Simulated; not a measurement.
# Ti2O: Se on a O site

Aim: put Se on a O site into a supercell of Ti2O, relax it, and see where its spin, its levels and any extra charge sit.

Method: DFT PBE, scalar-relativistic, plane waves, PAW.

## Step 1: Starting point

The structure is trigonal, space group P-3m1 (No. 164). Conventional cell: a = 2.919 Å, b = 2.919 Å, c = 4.713 Å, α = 90.00°, β = 90.00°, γ = 120.00°. Around Ti (site symmetry 3m) lie 3 O at 2.14 Å. O (site symmetry -3m) is surrounded by 6 Ti at 2.14 Å.

As a file:

```cif
data_structure
_symmetry_space_group_name_H-M 'P 1'
_symmetry_Int_Tables_number 1
_cell_length_a 8.7582
_cell_length_b 8.7582
_cell_length_c 9.4260
_cell_angle_alpha 90.000
_cell_angle_beta 90.000
_cell_angle_gamma 120.000
_cell_volume 626.16
loop_
_atom_site_label
_atom_site_type_symbol
_atom_site_fract_x
_atom_site_fract_y
_atom_site_fract_z
_atom_site_occupancy
Ti1 Ti 0.22222 0.11111 0.13937 1
Ti2 Ti 0.22222 0.11111 0.63937 1
Ti3 Ti 0.22222 0.44444 0.13937 1
Ti4 Ti 0.22222 0.44444 0.63937 1
Ti5 Ti 0.22222 0.77778 0.13937 1
Ti6 Ti 0.22222 0.77778 0.63937 1
Ti7 Ti 0.55556 0.11111 0.13937 1
Ti8 Ti 0.55556 0.11111 0.63937 1
Ti9 Ti 0.55556 0.44444 0.13937 1
Ti10 Ti 0.55556 0.44444 0.63937 1
Ti11 Ti 0.55556 0.77778 0.13937 1
Ti12 Ti 0.55556 0.77778 0.63937 1
Ti13 Ti 0.88889 0.11111 0.13937 1
Ti14 Ti 0.88889 0.11111 0.63937 1
Ti15 Ti 0.88889 0.44444 0.13937 1
Ti16 Ti 0.88889 0.44444 0.63937 1
Ti17 Ti 0.88889 0.77778 0.13937 1
Ti18 Ti 0.88889 0.77778 0.63937 1
Ti19 Ti 0.11111 0.22222 0.36063 1
Ti20 Ti 0.11111 0.22222 0.86063 1
Ti21 Ti 0.11111 0.55556 0.36063 1
Ti22 Ti 0.11111 0.55556 0.86063 1
Ti23 Ti 0.11111 0.88889 0.36063 1
Ti24 Ti 0.11111 0.88889 0.86063 1
Ti25 Ti 0.44444 0.22222 0.36063 1
Ti26 Ti 0.44444 0.22222 0.86063 1
Ti27 Ti 0.44444 0.55556 0.36063 1
Ti28 Ti 0.44444 0.55556 0.86063 1
Ti29 Ti 0.44444 0.88889 0.36063 1
Ti30 Ti 0.44444 0.88889 0.86063 1
Ti31 Ti 0.77778 0.22222 0.36063 1
Ti32 Ti 0.77778 0.22222 0.86063 1
Ti33 Ti 0.77778 0.55556 0.36063 1
Ti34 Ti 0.77778 0.55556 0.86063 1
Ti35 Ti 0.77778 0.88889 0.36063 1
Ti36 Ti 0.77778 0.88889 0.86063 1
O1 O 0.00000 0.00000 0.00000 1
O2 O 0.00000 0.00000 0.50000 1
O3 O 0.00000 0.33333 0.00000 1
O4 O 0.00000 0.33333 0.50000 1
O5 O 0.00000 0.66667 0.00000 1
O6 O 0.00000 0.66667 0.50000 1
O7 O 0.33333 0.00000 0.00000 1
O8 O 0.33333 0.00000 0.50000 1
O9 O 0.33333 0.33333 0.00000 1
O10 O 0.33333 0.33333 0.50000 1
O11 O 0.33333 0.66667 0.00000 1
O12 O 0.33333 0.66667 0.50000 1
O13 O 0.66667 0.00000 0.00000 1
O14 O 0.66667 0.00000 0.50000 1
O15 O 0.66667 0.33333 0.00000 1
O16 O 0.66667 0.33333 0.50000 1
O17 O 0.66667 0.66667 0.00000 1
O18 O 0.66667 0.66667 0.50000 1
```

The runs take a perfect supercell of 54 atoms; the defect goes to fractional position (0.000, 0.000, 0.000).

## Step 2: The perfect supercell

input.yaml reads:

```yaml
crystal:
  lattice:
    - [8.7582, 0.0, 0.0]
    - [-4.3791, 7.584824, 0.0]
    - [0.0, 0.0, 9.426]
  atoms:
    - { symbol: Ti, position: [0.222222, 0.111111, 0.13937] }
    - { symbol: Ti, position: [0.222222, 0.111111, 0.63937] }
    - { symbol: Ti, position: [0.222222, 0.444444, 0.13937] }
    - { symbol: Ti, position: [0.222222, 0.444444, 0.63937] }
    - { symbol: Ti, position: [0.222222, 0.777778, 0.13937] }
    - { symbol: Ti, position: [0.222222, 0.777778, 0.63937] }
    - { symbol: Ti, position: [0.555556, 0.111111, 0.13937] }
    - { symbol: Ti, position: [0.555556, 0.111111, 0.63937] }
    - { symbol: Ti, position: [0.555556, 0.444444, 0.13937] }
    - { symbol: Ti, position: [0.555556, 0.444444, 0.63937] }
    - { symbol: Ti, position: [0.555556, 0.777778, 0.13937] }
    - { symbol: Ti, position: [0.555556, 0.777778, 0.63937] }
    - { symbol: Ti, position: [0.888889, 0.111111, 0.13937] }
    - { symbol: Ti, position: [0.888889, 0.111111, 0.63937] }
    - { symbol: Ti, position: [0.888889, 0.444444, 0.13937] }
    - { symbol: Ti, position: [0.888889, 0.444444, 0.63937] }
    - { symbol: Ti, position: [0.888889, 0.777778, 0.13937] }
    - { symbol: Ti, position: [0.888889, 0.777778, 0.63937] }
    - { symbol: Ti, position: [0.111111, 0.222222, 0.36063] }
    - { symbol: Ti, position: [0.111111, 0.222222, 0.86063] }
    - { symbol: Ti, position: [0.111111, 0.555556, 0.36063] }
    - { symbol: Ti, position: [0.111111, 0.555556, 0.86063] }
    - { symbol: Ti, position: [0.111111, 0.888889, 0.36063] }
    - { symbol: Ti, position: [0.111111, 0.888889, 0.86063] }
    - { symbol: Ti, position: [0.444444, 0.222222, 0.36063] }
    - { symbol: Ti, position: [0.444444, 0.222222, 0.86063] }
    - { symbol: Ti, position: [0.444444, 0.555556, 0.36063] }
    - { symbol: Ti, position: [0.444444, 0.555556, 0.86063] }
    - { symbol: Ti, position: [0.444444, 0.888889, 0.36063] }
    - { symbol: Ti, position: [0.444444, 0.888889, 0.86063] }
    - { symbol: Ti, position: [0.777778, 0.222222, 0.36063] }
    - { symbol: Ti, position: [0.777778, 0.222222, 0.86063] }
    - { symbol: Ti, position: [0.777778, 0.555556, 0.36063] }
    - { symbol: Ti, position: [0.777778, 0.555556, 0.86063] }
    - { symbol: Ti, position: [0.777778, 0.888889, 0.36063] }
    - { symbol: Ti, position: [0.777778, 0.888889, 0.86063] }
    - { symbol: O, position: [0.0, 0.0, 0.0] }
    - { symbol: O, position: [0.0, 0.0, 0.5] }
    - { symbol: O, position: [0.0, 0.333333, 0.0] }
    - { symbol: O, position: [0.0, 0.333333, 0.5] }
    - { symbol: O, position: [0.0, 0.666667, 0.0] }
    - { symbol: O, position: [0.0, 0.666667, 0.5] }
    - { symbol: O, position: [0.333333, 0.0, 0.0] }
    - { symbol: O, position: [0.333333, 0.0, 0.5] }
    - { symbol: O, position: [0.333333, 0.333333, 0.0] }
    - { symbol: O, position: [0.333333, 0.333333, 0.5] }
    - { symbol: O, position: [0.333333, 0.666667, 0.0] }
    - { symbol: O, position: [0.333333, 0.666667, 0.5] }
    - { symbol: O, position: [0.666667, 0.0, 0.0] }
    - { symbol: O, position: [0.666667, 0.0, 0.5] }
    - { symbol: O, position: [0.666667, 0.333333, 0.0] }
    - { symbol: O, position: [0.666667, 0.333333, 0.5] }
    - { symbol: O, position: [0.666667, 0.666667, 0.0] }
    - { symbol: O, position: [0.666667, 0.666667, 0.5] }
basis:
  ecutwfc: 420
  fft_grid_basis: typed
kpoints:
  mp_grid: { grid: [3, 3, 1] }
hamiltonian:
  xc: pbe
  pseudopotentials: { kind: paw }
scf:
  occupations: { method: gaussian, width: 0.05 }
output:
  forces: true
  stress: false
  eigenvalues: true
  bader: false
  write_density: true
  volumetric_format: npy
```

Command:

```bash
> dft run input.yaml --threads 8 --pin off --max-ram 16384MiB --backend cpu --events-out ev --progress --plain --runs-dir out
```

What it wrote, cut to the lines that bear on the results:

```text
Warning: the atoms were moved onto the symmetric positions of the space group found under crystal.symmetry.tolerance 1.0e-5 (fractional; no operation is sought that the atoms, as they stand in a round, miss by more than twice it, and no atom is moved by as much as it), and the run uses [...]
Warning: RAYON_NUM_THREADS=8 ignored (pool sized by the plan → 8); use --threads N
[...]
Pseudopotentials: kind: paw
Pseudopotential: Ti, paw, valence charge 12, recommended cutoff 420 eV (normal), Ti.paw
Pseudopotential: O, paw, valence charge 6, recommended cutoff 420 eV (normal), O.paw
Functional definition: PBE
[...]
Crystal: 54 atoms, lattice volume = 626.164 Å³
Basis set: ecut = 420 eV, 12253 PW (Γ), exchange–correlation on 120×120×128 points (8 copies of the dense FFT grid, shifted against one another)
[...]
SCF iter   1: F=—  HF=-100252.890441 eV  |F-HF|=—  |Δ(HF+E_count)|=         —  Δρ=7.49e-3  dr2=3.80e-1  ethr=1.77e-3  ⟨swp⟩=5.7  Hψ=3759  notcnv=0
[...]
SCF iter   7: F=-100252.818012 eV  HF=-100252.818012 eV  |F-HF|=3.52e-8  |Δ(HF+E_count)|=   9.25e-8  Δρ=3.70e-6  dr2=6.62e-8  ethr=1.85e-11  ⟨swp⟩=10.0  Hψ=4286  notcnv=0
[...]
SCF converged after 7 iterations
Free energy (F): -100252.818012 eV
[...]
E sigma→0 (E₀):  -100252.808170 eV
Entropy (-TS):   -0.019683 eV (-0.365 meV/atom)
Fermi energy:    15.992234 eV
[...]
--- Forces (eV/Å), atoms counted from 1 ---
  atom   1  Ti    -0.00000000    -0.00000000    -1.11272893
  atom   2  Ti    -0.00000000    -0.00000000    -1.11272893
  atom   3  Ti    -0.00000000    -0.00000000    -1.11272893
  atom   4  Ti    -0.00000000    -0.00000000    -1.11272893
  atom   5  Ti    -0.00000000    -0.00000000    -1.11272893
  atom   6  Ti    -0.00000000    -0.00000000    -1.11272893
  atom   7  Ti    -0.00000000    -0.00000000    -1.11272893
  atom   8  Ti    -0.00000000    -0.00000000    -1.11272893
[...]
--- Band table (eV) ---
[...]
```

It took 13 s on 8 threads of Arm Neoverse N1, shared host; peak memory 3.1 GiB.

## Step 3: Relaxing the defect cell


input.yaml reads:

```yaml
crystal:
  lattice:
    - [8.7582, 0.0, 0.0]
    - [-4.3791, 7.584824, 0.0]
    - [0.0, 0.0, 9.426]
  atoms:
    - { symbol: Ti, position: [0.2260585504, 0.113281045, 0.1397798283], spin: 0.5 }
    - { symbol: Ti, position: [0.222222, 0.111111, 0.63937] }
    - { symbol: Ti, position: [0.222222, 0.444444, 0.13937] }
    - { symbol: Ti, position: [0.222222, 0.444444, 0.63937] }
    - { symbol: Ti, position: [0.222222, 0.777778, 0.13937] }
    - { symbol: Ti, position: [0.222222, 0.777778, 0.63937] }
    - { symbol: Ti, position: [0.555556, 0.111111, 0.13937] }
    - { symbol: Ti, position: [0.555556, 0.111111, 0.63937] }
    - { symbol: Ti, position: [0.555556, 0.444444, 0.13937] }
    - { symbol: Ti, position: [0.555556, 0.444444, 0.63937] }
    - { symbol: Ti, position: [0.555556, 0.777778, 0.13937] }
    - { symbol: Ti, position: [0.555556, 0.777778, 0.63937] }
    - { symbol: Ti, position: [0.8822227422, 0.1069726099, 0.1446636522], spin: 0.5 }
    - { symbol: Ti, position: [0.888889, 0.111111, 0.63937] }
    - { symbol: Ti, position: [0.888889, 0.444444, 0.13937] }
    - { symbol: Ti, position: [0.888889, 0.444444, 0.63937] }
    - { symbol: Ti, position: [0.8880382553, 0.7723087328, 0.141300307], spin: 0.5 }
    - { symbol: Ti, position: [0.888889, 0.777778, 0.63937] }
    - { symbol: Ti, position: [0.111111, 0.222222, 0.36063] }
    - { symbol: Ti, position: [0.1079034744, 0.2183919768, 0.8575923349], spin: 0.5 }
    - { symbol: Ti, position: [0.111111, 0.555556, 0.36063] }
    - { symbol: Ti, position: [0.111111, 0.555556, 0.86063] }
    - { symbol: Ti, position: [0.111111, 0.888889, 0.36063] }
    - { symbol: Ti, position: [0.1146518432, 0.8914361135, 0.8658628636], spin: 0.5 }
    - { symbol: Ti, position: [0.444444, 0.222222, 0.36063] }
    - { symbol: Ti, position: [0.444444, 0.222222, 0.86063] }
    - { symbol: Ti, position: [0.444444, 0.555556, 0.36063] }
    - { symbol: Ti, position: [0.444444, 0.555556, 0.86063] }
    - { symbol: Ti, position: [0.444444, 0.888889, 0.36063] }
    - { symbol: Ti, position: [0.444444, 0.888889, 0.86063] }
    - { symbol: Ti, position: [0.777778, 0.222222, 0.36063] }
    - { symbol: Ti, position: [0.777778, 0.222222, 0.86063] }
    - { symbol: Ti, position: [0.777778, 0.555556, 0.36063] }
    - { symbol: Ti, position: [0.777778, 0.555556, 0.86063] }
    - { symbol: Ti, position: [0.777778, 0.888889, 0.36063] }
    - { symbol: Ti, position: [0.7694495276, 0.8842798889, 0.8575362504], spin: 0.5 }
    - { symbol: Se, position: [0.0027874181, 0.0007915589, -0.0051712731], spin: 0.5 }
    - { symbol: O, position: [0.0, 0.0, 0.5] }
    - { symbol: O, position: [0.0018773761, 0.3293127718, 8.49122e-05] }
    - { symbol: O, position: [0.0, 0.333333, 0.5] }
    - { symbol: O, position: [0.0060741098, 0.6694956331, -0.0009119721] }
    - { symbol: O, position: [0.0, 0.666667, 0.5] }
    - { symbol: O, position: [0.3265259926, 0.0016778333, 0.0037382157] }
    - { symbol: O, position: [0.333333, 0.0, 0.5] }
    - { symbol: O, position: [0.3380961306, 0.3366751804, 0.0003285438] }
    - { symbol: O, position: [0.333333, 0.333333, 0.5] }
    - { symbol: O, position: [0.333333, 0.666667, 0.0] }
    - { symbol: O, position: [0.333333, 0.666667, 0.5] }
    - { symbol: O, position: [0.6617863286, -0.0070631039, 8.41462e-05] }
    - { symbol: O, position: [0.666667, 0.0, 0.5] }
    - { symbol: O, position: [0.666667, 0.333333, 0.0] }
    - { symbol: O, position: [0.666667, 0.333333, 0.5] }
    - { symbol: O, position: [0.6648215682, 0.6612568633, 0.0020973214] }
    - { symbol: O, position: [0.666667, 0.666667, 0.5] }
magnetization:
  spin_polarized: true
basis:
  ecutwfc: 420
  fft_grid_basis: typed
kpoints:
  mp_grid: { grid: [3, 3, 1] }
hamiltonian:
  xc: pbe
  pseudopotentials: { kind: paw }
scf:
  occupations: { method: gaussian, width: 0.05 }
output:
  forces: true
  stress: false
  eigenvalues: false
  bader: false
  write_density: false
  volumetric_format: npy
  populations: true
relax:
  adjacent_minimum: "off"
  max_steps: 30
  f_tol: 0.05
```

Command:

```bash
> dft run input.yaml --threads 8 --pin off --max-ram 16384MiB --backend cpu --events-out ev --progress --plain --runs-dir out
```

What it wrote:

```text
settings of this run that can trade accuracy for cost: output.eigenvalues: false. Do not mix this run's numbers with those of runs without the same settings; the input reference describes each key
Warning: RAYON_NUM_THREADS=8 ignored (pool sized by the plan → 8); use --threads N
Engine: dft, aarch64-unknown-linux-gnu
[... 2 set-up lines as earlier in the session ...]
Pseudopotential: Se, paw, valence charge 16, recommended cutoff 420 eV (normal), Se.paw
[... 2 set-up lines as earlier in the session ...]
  parameter kappa = 0.804
  parameter beta = 0.06672455060314922
  exchange = pbe_x(kappa = kappa, mu = beta*pi^2/3)
  correlation = pbe_c(beta = beta)
Crystal: 54 atoms, lattice volume = 626.164 Å³
Basis set: ecut = 420 eV, 12253 PW (Γ), exchange–correlation on 120×120×128 points (8 copies of the dense FFT grid, shifted against one another)
Bands: 333, of which v1, the nominal top of the filled ones, is band 275 counted from 1 (274 counted from 0)
Symmetry: 1 space group operations
Space group: P1 (ITA 1), of the structure as read, at distance tolerance 8.6e-5 Å
Magnetic group: BNS 1.1 (UNI 1), of the structure as read, at distance tolerance 8.6e-5 Å
k-points: 5 of 9 (time reversal used)
Non-local potential: Ti, projectors of the file, l = 0: 3, l = 1: 2, l = 2: 3, l = 3: 1
Non-local potential: Se, projectors of the file, l = 0: 2, l = 1: 2, l = 2: 3, l = 3: 1
Non-local potential: O, projectors of the file, l = 0: 2, l = 1: 2, l = 2: 1
PAW form: soft (Blöchl's): semilocal exchange-correlation on the pseudo side does not see the compensation charge
PAW one-centre angular grid: Ti, 590 points (default); XC on 64 Gauss nodes
PAW one-centre angular grid: Se, 590 points (default); XC on 64 Gauss nodes
PAW one-centre angular grid: O, 110 points (default); XC on 64 Gauss nodes
Initial density: superposition of atomic densities (chi_scale 0.1, normalization cell, long waves kept (reshape's long-wave potential 0.10 eV rms))
Starting moments: Σ|m| = 3.5 μB on 7 of 54 sites
Initial wavefunctions: pseudopotential atomic-orbital guess
Functional: x = pbe(κ = 0.804, μ = 0.2195149727645171), c = pbe(β = 0.06672455060314922)
SCF iter   1: F=—  HF=-105223.073376 eV  |F-HF|=—  |Δ(HF+E_count)|=         —  Δρ=9.76e-2 (↑9.75e-2 ↓9.76e-2)  dr2=4.71e2  dr2_m=3.60e-1  M=0.502 μB ∫|m|=1.848 μB  β_m=0.30  ethr=3.10e-3  ⟨swp⟩=5.0  Hψ=13342  notcnv=0  defer=5
Mixer restart at iter 1: flushing history
preconditioner: auto → Kerker (q_TF=auto, 2.670 Å⁻¹)  [metal: Δε(μ)=0.008 eV  Ē_g=6.453 eV  σ=0.050 eV  W_gap=0.09  n_scr=212 (ndim 8)  ℏωp=23.6 eV  f_vac=0.000  D(μ)=15.19/eV (n_scr^D=84)]
spin=Collinear: Kerker preconditioning applied to the charge; magnetization (m = ρ↑ − ρ↓) channel mixes plain (no charge-response kernel on spin).
SCF iter   2: F=—  HF=-105175.925361 eV  |F-HF|=—  |Δ(HF+E_count)|=    4.71e1  Δρ=3.60e-2 (↑3.49e-2 ↓3.60e-2)  dr2=1.25e2  dr2_m=2.00e-1  M=0.426 μB ∫|m|=1.695 μB  β_m=0.37  ethr=3.10e-3  ⟨swp⟩=3.9  Hψ=6185  notcnv=0  defer=486
SCF iter   3: F=—  HF=-105163.371541 eV  |F-HF|=—  |Δ(HF+E_count)|=    1.26e1  Δρ=2.42e-2 (↑2.33e-2 ↓2.42e-2)  dr2=6.04e1  dr2_m=8.17e-2  M=0.306 μB ∫|m|=1.382 μB  β_m=0.59  ethr=3.10e-3  ⟨swp⟩=2.4  Hψ=4995  notcnv=0  defer=506
SCF iter   4: F=—  HF=-105147.262409 eV  |F-HF|=—  |Δ(HF+E_count)|=    1.61e1  Δρ=8.51e-3 (↑8.51e-3 ↓8.11e-3)  dr2=3.34e0  dr2_m=3.28e-3  M=-0.007 μB ∫|m|=0.470 μB  β_m=0.68  ethr=3.10e-3  ⟨swp⟩=4.4  Hψ=6002  notcnv=0  defer=506
SCF iter   5: F=—  HF=-105147.477620 eV  |F-HF|=—  |Δ(HF+E_count)|=   2.15e-1  Δρ=8.16e-3 (↑8.16e-3 ↓7.83e-3)  dr2=3.11e0  dr2_m=8.74e-4  M=-0.003 μB ∫|m|=0.237 μB  β_m=0.60  ethr=6.07e-4  ⟨swp⟩=3.4  Hψ=5023  notcnv=0  defer=514
SCF iter   6: F=—  HF=-105147.492992 eV  |F-HF|=—  |Δ(HF+E_count)|=   1.54e-2  Δρ=2.98e-3 (↑2.98e-3 ↓2.90e-3)  dr2=3.84e-1  dr2_m=3.63e-4  M=-0.001 μB ∫|m|=0.175 μB  β_m=0.66  ethr=5.66e-4  ⟨swp⟩=3.2  Hψ=3961  notcnv=0  defer=514
[... 126 lines left out ...]
    - { symbol: Ti, position: [0.442922069347888, 0.5564909717752362, 0.8653184821597306] }
    - { symbol: Ti, position: [0.4451948164487057, 0.8902733871816791, 0.36303157310033773] }
    - { symbol: Ti, position: [0.442922925608251, 0.8858408469776203, 0.8653568446303963] }
    - { symbol: Ti, position: [0.775813982511711, 0.2236563658011901, 0.37124724496321065] }
    - { symbol: Ti, position: [0.7776193583329406, 0.22183327087080582, 0.867534909633464] }
    - { symbol: Ti, position: [0.7757813831891736, 0.5515380282718593, 0.37126721310724053] }
    - { symbol: Ti, position: [0.7776269689498723, 0.5551879273047499, 0.8675103335127324] }
    - { symbol: Ti, position: [0.7769023231424347, 0.888162828247774, 0.36986212733778245] }
    - { symbol: Ti, position: [0.7563793757835264, 0.8778818791459436, 0.85231595220753] }
    - { symbol: Se, position: [-0.00020650240660350343, -0.00041072255364867934, 0.00012109671326521797] }
    - { symbol: O, position: [-0.00015310683319380884, -0.0003916971884373718, 0.5001462265550711] }
    - { symbol: O, position: [-0.00017930360137305423, 0.3359558469815291, 0.00011471045794359811] }
    - { symbol: O, position: [-0.00017755723681189828, 0.3347054358486983, 0.5001368894820519] }
    - { symbol: O, position: [-0.0001884106630569149, 0.6632575923646258, 0.0001395654696391053] }
    - { symbol: O, position: [-0.00017407000762004188, 0.6645165123303546, 0.5001176200439005] }
    - { symbol: O, position: [0.33615854833289893, -0.0003758469743938766, 0.00013941911663580795] }
    - { symbol: O, position: [0.334903499197525, -0.0003940737900906887, 0.5001152022646329] }
    - { symbol: O, position: [0.3361529154172631, 0.33595932997270744, 0.00011719881154468521] }
    - { symbol: O, position: [0.3349347278866295, 0.3347065244823889, 0.500152745988952] }
    - { symbol: O, position: [0.3331518923193408, 0.6662587350192395, 0.0002828615930302676] }
    - { symbol: O, position: [0.3331503474912592, 0.6662766675794218, 0.4945420337954647] }
    - { symbol: O, position: [0.6634743818515144, -0.00041285383108047904, 0.000125666116948856] }
    - { symbol: O, position: [0.6647496877474804, -0.00036495177675606325, 0.5001328816428484] }
    - { symbol: O, position: [0.6665027462470278, 0.33295410771547157, -2.3111087699164763e-5] }
    - { symbol: O, position: [0.6664749388509076, 0.33293187394514995, 0.5057061141513748] }
    - { symbol: O, position: [0.6634703989914856, 0.6632613550777592, 0.00013046318352071768] }
    - { symbol: O, position: [0.6647197902818529, 0.664518754531747, 0.5001293617202749] }
--- Löwdin populations: 54 sites ---
  site symbol       q [e]    m [muB]
     0     Ti     11.6552     0.0000
     1     Ti     11.5379    -0.0000
     2     Ti     11.5188     0.0000
     3     Ti     11.5357    -0.0000
     4     Ti     11.5189     0.0000
     5     Ti     11.5356    -0.0000
     6     Ti     11.5371     0.0000
     7     Ti     11.5358     0.0000
     8     Ti     11.5371     0.0000
     9     Ti     11.5357     0.0000
    10     Ti     11.5188     0.0000
    11     Ti     11.5357    -0.0000
    12     Ti     11.6553     0.0000
    13     Ti     11.5380    -0.0000
    14     Ti     11.5372     0.0000
    15     Ti     11.5357    -0.0000
    16     Ti     11.6552     0.0000
    17     Ti     11.5378    -0.0000
    18     Ti     11.5378    -0.0000
    19     Ti     11.6552     0.0000
    20     Ti     11.5358     0.0000
    21     Ti     11.5371     0.0000
    22     Ti     11.5379    -0.0000
    23     Ti     11.6552     0.0000
    24     Ti     11.5355    -0.0000
    25     Ti     11.5189     0.0000
    26     Ti     11.5357     0.0000
    27     Ti     11.5371     0.0000
    28     Ti     11.5358     0.0000
    29     Ti     11.5371     0.0000
    30     Ti     11.5357    -0.0000
    31     Ti     11.5188     0.0000
    32     Ti     11.5356    -0.0000
    33     Ti     11.5189     0.0000
    34     Ti     11.5379    -0.0000
    35     Ti     11.6552     0.0000
    36     Se     16.0189    -0.0000
    37      O      6.6773     0.0000
    38      O      6.6942    -0.0000
    39      O      6.6781     0.0000
    40      O      6.6942    -0.0000
    41      O      6.6782     0.0000
    42      O      6.6941    -0.0000
    43      O      6.6782     0.0000
    44      O      6.6942    -0.0000
    45      O      6.6782     0.0000
    46      O      6.6778    -0.0000
    47      O      6.6796     0.0000
    48      O      6.6941    -0.0000
    49      O      6.6781     0.0000
    50      O      6.6777    -0.0000
    51      O      6.6797     0.0000
    52      O      6.6942    -0.0000
    53      O      6.6782     0.0000
  spilling = 0.008059 (of n_electrons = 550.000000)
settings of this run that can trade accuracy for cost: output.eigenvalues: false. Do not mix this run's numbers with those of runs without the same settings; the input reference describes each key
```

It took 9.4 min on 8 threads of Arm Neoverse N1, shared host; peak memory 7.3 GiB.

```csv
step,energy from step 1 (eV),largest force component (eV/Å)
1,0.000,5.698
2,-3.042,0.722
3,-3.322,0.077
4,-3.327,0.017
```

(Part 1 of 3 ends here.)
